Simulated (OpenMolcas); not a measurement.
# Pa⁴⁺ among point charges: CASSCF and CASPT2 levels and susceptibility

How does a field of 6 point charges split the states of Pa⁴⁺, and what χT follows?

Program: OpenMolcas 26.06. Level of theory: state-averaged CASSCF and CASPT2, spin-orbit coupling by RASSI with atomic mean-field integrals. These are calculated values, not measurements, unless marked.

## (1) What is computed

| Property | Result |
| --- | --- |
| Species | Pa⁴⁺ (protactinium, Z = 91, 87 electrons) |
| Basis | ANO-RCC-VDZP [8s7p5d3f1g], 84 functions |
| Scalar Hamiltonian | DKH2, point nucleus |
| Inactive shells | 1s 2s 2p 3s 3p 3d 4s 4p 4d 4f 5s 5p 5d 6s 6p |
| Active space | 1 electron in 7 orbitals (5f) |
| Some configurations of this space | 5f |
| Orbitals | optimised for the highest spin of each parity, averaged over all roots |

Outer shells as boxes (Hund's rule):

5f
```
5f [↑ ][  ][  ][  ][  ][  ][  ]
```

The ion sits among 6 point charges of -1.5 e arranged as a trigonal antiprism (D3d), 2.71 Å from the ion, with a polar angle of 61.9° against the regular 54.74°.

Each step is its own input file, run in one work folder so that later steps find the files of earlier ones. Labels, J, g values, rates, χT and fits are worked out afterwards by a script from the matrices that RASSI stores. The input lists half of the charges; inversion (Group=XYZ) makes the rest.

## (2) GATEWAY and SEWARD: basis and integrals

The input, a.inp:

```
&GATEWAY
Coord
1

Pa 0.0 0.0 0.0
Basis=ANO-RCC-VDZP
Group=XYZ
NoMove
AngMom=0.0 0.0 0.0
AMFI
XField
3 Angstrom 0
0.000000 2.389477 1.278476 -1.500000
2.069347 -1.194738 1.278476 -1.500000
2.069347 1.194738 -1.278476 -1.500000
&SEWARD
```

Started as:

```bash
OMP_NUM_THREADS=1 MOLCAS_MEM=2252 MOLCAS_PROJECT=a pymolcas a.inp > a.log
```

Standard output:

```text
Basis set label: PA.ANO-RCC...8S7P5D3F1G.

      Electronic valence basis set:
      ------------------
      Associated Effective Charge  91.000000 au
      Associated Actual Charge     91.000000 au
      Nuclear Model: Point charge

      Shell  nPrim  nBasis  Cartesian Spherical Contaminant
         s      27       8        X
         p      24       7        X
         d      18       5                 X
         f      14       3                 X
         g       6       1                 X
                  Relativistic Douglas-Kroll-Hess integrals:
                    - DKH order of Hamiltonian: 2
                    - DKH order of Properties : 0
                  Atomic mean-field integrals
```

## (3) CASSCF: doublets of odd parity, 7 roots

The input, a.inp:

```
&RASSCF
FileOrb=start.orb
Symmetry=2
Spin=2
nActEl=1 0 0
Inactive=21 22
Ras2=0 7
CIRoot=7 7 1
SDav=7
CIMx=300
Iter=120 100
PrWF=0.3
OrbListing=Nothing
MaxOrb=0
>>> COPY $Project.JobIph JOB001
```

Started as:

```bash
OMP_NUM_THREADS=1 MOLCAS_MEM=2252 MOLCAS_PROJECT=a pymolcas a.inp > a.log
```

start.orb holds the contracted functions of the basis, ordered by shell, or the orbitals of the step before.

Standard output, shortened:

```text
[...]
      Number of active orbitals                  7
[...]
      Spin quantum number                      0.5
[...]
      Active orbitals                            0   7
[...]
      Number of CSFs                             7
      Number of root(s) required                 7
[...]
      Convergence after  9 iterations
[...]
      Natural orbitals and occupation numbers for root  1
      sym 2:   0.000000  -0.000000   0.000000   1.000000   0.000000  -0.000000   0.000000
      Natural orbitals and occupation numbers for root  2
      sym 2:   0.000000   1.000000  -0.000000  -0.000000   0.000000  -0.000000  -0.000000
      Natural orbitals and occupation numbers for root  3
      sym 2:  -0.000000  -0.000000  -0.000000  -0.000000   1.000000   0.000000   0.000000
::    RASSCF root number  1 Total energy: -27182.46439929
::    RASSCF root number  2 Total energy: -27182.46206999
::    RASSCF root number  3 Total energy: -27182.46206999
::    RASSCF root number  4 Total energy: -27182.45649321
::    RASSCF root number  5 Total energy: -27182.45649320
::    RASSCF root number  6 Total energy: -27182.45347771
::    RASSCF root number  7 Total energy: -27182.45144108
```

## (4) State interaction with spin-orbit coupling

The input, a.inp:

```
&RASSI
NrOfJobIphs=1 7
1 2 3 4 5 6 7
IphNames
JOB001
EJob
SpinOrbit
DIPRint=1.0
SOCoupling=1000.0
Subsets=2
Property=9
'ANGMOM' 1 'ANGMOM' 2 'ANGMOM' 3 'MLTPL  1' 1 'MLTPL  1' 2 'MLTPL  1' 3
'AMFI' 1 'AMFI' 2 'AMFI' 3
SOProperty=3
'ANGMOM' 1 'ANGMOM' 2 'ANGMOM' 3
```

Standard output, shortened:

```text
SPIN-FREE ENERGIES:
  (Shifted by EMIN (a.u.) =     -27182.4643992914)
 SF State       Relative EMIN(au)   Rel lowest level(eV)    D:o, cm**(-1)      L_eff
     1             0.0000000000        0.0000000000              0.0000         3.0
     2             0.0023292978        0.0633834218            511.2218         3.0
     3             0.0023293032        0.0633835685            511.2230         3.0
     4             0.0079060808        0.2151354182           1735.1842         3.0
     5             0.0079060865        0.2151355744           1735.1854         3.0
     6             0.0109215842        0.2971914461           2397.0107         3.0
     7             0.0129582114        0.3526108958           2843.9987         3.0
     Dipole printing threshold changed to   1.00000000E+00
Eigenvalues of complex Hamiltonian:
   -----------------------------------
  (Shifted by EMIN (a.u.) =     -27182.4643992914)
 SO State       Relative EMIN(au)   Rel lowest level(eV)    D:o, cm**(-1)     J-value
     1            -0.0150589517        0.0000000000              0.0000         2.4
     2            -0.0150589517        0.0000000000              0.0000         2.4
     3            -0.0106695717        0.1194411148            963.3576         2.1
     4            -0.0106695717        0.1194411148            963.3576         2.1
     5            -0.0057321667        0.2537947496           2046.9927         1.3
     6            -0.0057321667        0.2537947496           2046.9927         1.3
     7             0.0136036470        0.7799490457           6290.7133         3.4
     8             0.0136036470        0.7799490457           6290.7133         3.4
     9             0.0167151606        0.8646176435           6973.6116         3.2
    10             0.0167151606        0.8646176435           6973.6116         3.2
    11             0.0210100824        0.9814884195           7916.2380         2.6
[...]
```

These steps: 2.4 s of run time, 1 thread of Arm Neoverse V1, shared host.

Spin-free states, with their symmetry labels:

| state | degeneracy | E (cm-1) | free-ion L (%) |
| --- | --- | --- | --- |
| 2A2 | 1 | 0 | F (100) |
| 2E | 2 | 511 | F (100) |
| 2E | 2 | 1735 | F (100) |
| 2A1 | 1 | 2397 | F (100) |
| 2A2 | 1 | 2844 | F (100) |

With spin-orbit coupling:

```csv
E (cm-1),Degeneracy,Label,2S+1,J,abs mJ (%),g
0.0,2,E1/2,2,2.50,1/2 (95),0.71 2.39 2.39
963.4,2,E3/2,2,2.51,3/2 (100),0.00 0.00 2.72
2047,2,E1/2,2,2.51,5/2 (95),0.14 0.14 4.11
6291,2,E1/2,2,3.50,1/2 (92),1.01 4.38 4.38
6974,2,E3/2,2,3.49,3/2 (100),0.00 0.00 3.26
7916,2,E1/2,2,3.50,5/2 (94),0.89 0.89 5.03
8678,2,E1/2,2,3.50,7/2 (93),1.05 1.05 7.43
```

Principal g values are given for doublets only; a zero marks a field direction without first-order Zeeman splitting.

Powder χT (cm³ K/mol): 0.38 at 2 K, 0.38 at 5 K, 0.38 at 10 K, 0.39 at 20 K, 0.40 at 50 K, 0.43 at 100 K, 0.46 at 150 K, 0.49 at 200 K, 0.51 at 250 K, 0.54 at 300 K.

## (5) CASPT2: IPEA 0.25, imaginary shift 0.1 (closed shells correlated: 6s 6p)

The input, a.inp:

```
>>> COPY JOB001 $Project.JobIph
&CASPT2
Multistate=7 1 2 3 4 5 6 7
NoMult
Frozen=20 19
IPEA=0.25
Imaginary=0.1
MaxIter=60
WThr=0.0 0.3 0.05
PrWF=0.5
NoMix
```

Started as:

```bash
OMP_NUM_THREADS=1 MOLCAS_MEM=2252 MOLCAS_PROJECT=a pymolcas a.inp > a.log
```

Standard output:

```text
Orbital specifications:
      -----------------------

      Symmetry species                           1   2
                                                ag  au
      Frozen orbitals                           20  19
      Inactive orbitals                          1   3
      Active orbitals                            0   7
      Secondary orbitals                        21  13
      Deleted orbitals                           0   0
      Number of basis functions                 42  42
Type of calculation                        SS-CASPT2
      Fock operator                              state-specific
      IPEA shift                                 0.25
      Real shift                                 0.00
      Imaginary shift                            0.10
      The input orbitals will be transformed to quasi-canonical
Reference energy:      -27182.4643992914
      E2 (Non-variational):      -0.1527765054
      Shift correction:          -0.0001575015
      E2 (Variational):          -0.1529340069
      Total energy:          -27182.6173332983
      Residual norm:              0.0000000900
      Reference weight:           0.95502
      Contributions to the CASPT2 correlation energy
      Active & Virtual Only:         -0.0000000000
      One Inactive Excited:          -0.0329115059
      Two Inactive Excited:          -0.1198649995
Reference energy:      -27182.4620699936
      E2 (Non-variational):      -0.1533474263
      Shift correction:          -0.0001620981
      E2 (Variational):          -0.1535095244
      Total energy:          -27182.6155795180
      Residual norm:              0.0000001058
      Reference weight:           0.95451
      Contributions to the CASPT2 correlation energy
      Active & Virtual Only:         -0.0000000000
      One Inactive Excited:          -0.0334828724
      Two Inactive Excited:          -0.1198645539
::    CASPT2 Root  1     Total energy: -27182.61733330
::    CASPT2 Root  2     Total energy: -27182.61557952
::    CASPT2 Root  3     Total energy: -27182.61532743
::    CASPT2 Root  4     Total energy: -27182.60967414
::    CASPT2 Root  5     Total energy: -27182.60966696
::    CASPT2 Root  6     Total energy: -27182.60515091
::    CASPT2 Root  7     Total energy: -27182.60345403
```

This run took 1.7 s in all on 1 thread of Arm Neoverse V1, shared host.

SS-CASPT2: lowest energy less the reference's lowest, -0.1529 hartree; reference weights 0.955 to 0.956.

Spin-free states, with their symmetry labels:

| state | degeneracy | E (cm-1) | free-ion L (%) |
| --- | --- | --- | --- |
| 2A2 | 1 | 0 | F (100) |
| 2E | 2 | 413 | F (100) |
| 2E | 2 | 1682 | F (100) |
| 2A1 | 1 | 2674 | F (100) |
| 2A2 | 1 | 3046 | F (100) |

With spin-orbit coupling:

| E (cm-1) | Degeneracy | Label | 2S+1 | J | abs mJ (%) | g |
| --- | --- | --- | --- | --- | --- | --- |
| 0 | 2 | E1/2 | 2 | 2.50 | 1/2 (96) | 0.72 2.41 2.41 |
| 940 | 2 | E3/2 | 2 | 2.51 | 3/2 (100) | 0.00 0.00 2.73 |
| 2270 | 2 | E1/2 | 2 | 2.51 | 5/2 (95) | 0.11 0.11 4.16 |
| 6300 | 2 | E1/2 | 2 | 3.50 | 1/2 (91) | 0.96 4.37 4.37 |
| 6940 | 2 | E3/2 | 2 | 3.49 | 3/2 (100) | 0.00 0.00 3.25 |
| 7980 | 2 | E1/2 | 2 | 3.49 | 5/2 (95) | 0.60 0.60 5.12 |
| 8950 | 2 | E1/2 | 2 | 3.50 | 7/2 (95) | 0.75 0.75 7.60 |

Powder χT (cm³ K/mol): 0.38 at 2 K, 0.38 at 5 K, 0.39 at 10 K, 0.39 at 20 K, 0.41 at 50 K, 0.44 at 100 K, 0.46 at 150 K, 0.49 at 200 K, 0.52 at 250 K, 0.55 at 300 K.

## (6) The methods side by side

A. CASSCF
B. SS-CASPT2, IPEA 0.25, imaginary shift 0.1 (closed shells correlated: 6s 6p)

| method | ground state | first state of that spin (cm-1) | first gap with spin-orbit (cm-1) | χT at 300 K |
| --- | --- | --- | --- | --- |
| A | 2A2 | 2E 511.2 | 963.4 | 0.54 |
| B | 2A2 | 2E 412.6 | 940.3 | 0.55 |

## (7) Results

| quantity | value |
| --- | --- |
| method | SS-CASPT2, IPEA 0.25, imaginary shift 0.1 (closed shells correlated: 6s 6p) |
| spin-free ground state | 2A2, 1-fold in its orbital part |
| first state of the same spin within the active space | 2E at 413 cm⁻¹ |
| lowest level | 2-fold E1/2, g = 0.72, 2.41, 2.41 |
| next level | 940.3 cm⁻¹ |
| χT at 300 K | 0.55 cm³ K/mol |
| effective moment at 300 K | 2.09 μB |

Cost by method:

| method | time of its own steps | time with the reference |
| --- | --- | --- |
| A. CASSCF | 2.4 s | 2.4 s |
| B. SS-CASPT2, IPEA 0.25, imaginary shift 0.1, +6s 6p | 1.7 s | 4.1 s |

Times are of one thread on a shared host.

**Reading.** The spin-free ground state (2A2) comes to 100 % from free-ion F terms and keeps the highest spin of the shell. CASPT2 does not keep the components of a term degenerate, and the means are used. Point charges carry no covalency, so the field is a model and not that of real ligands.
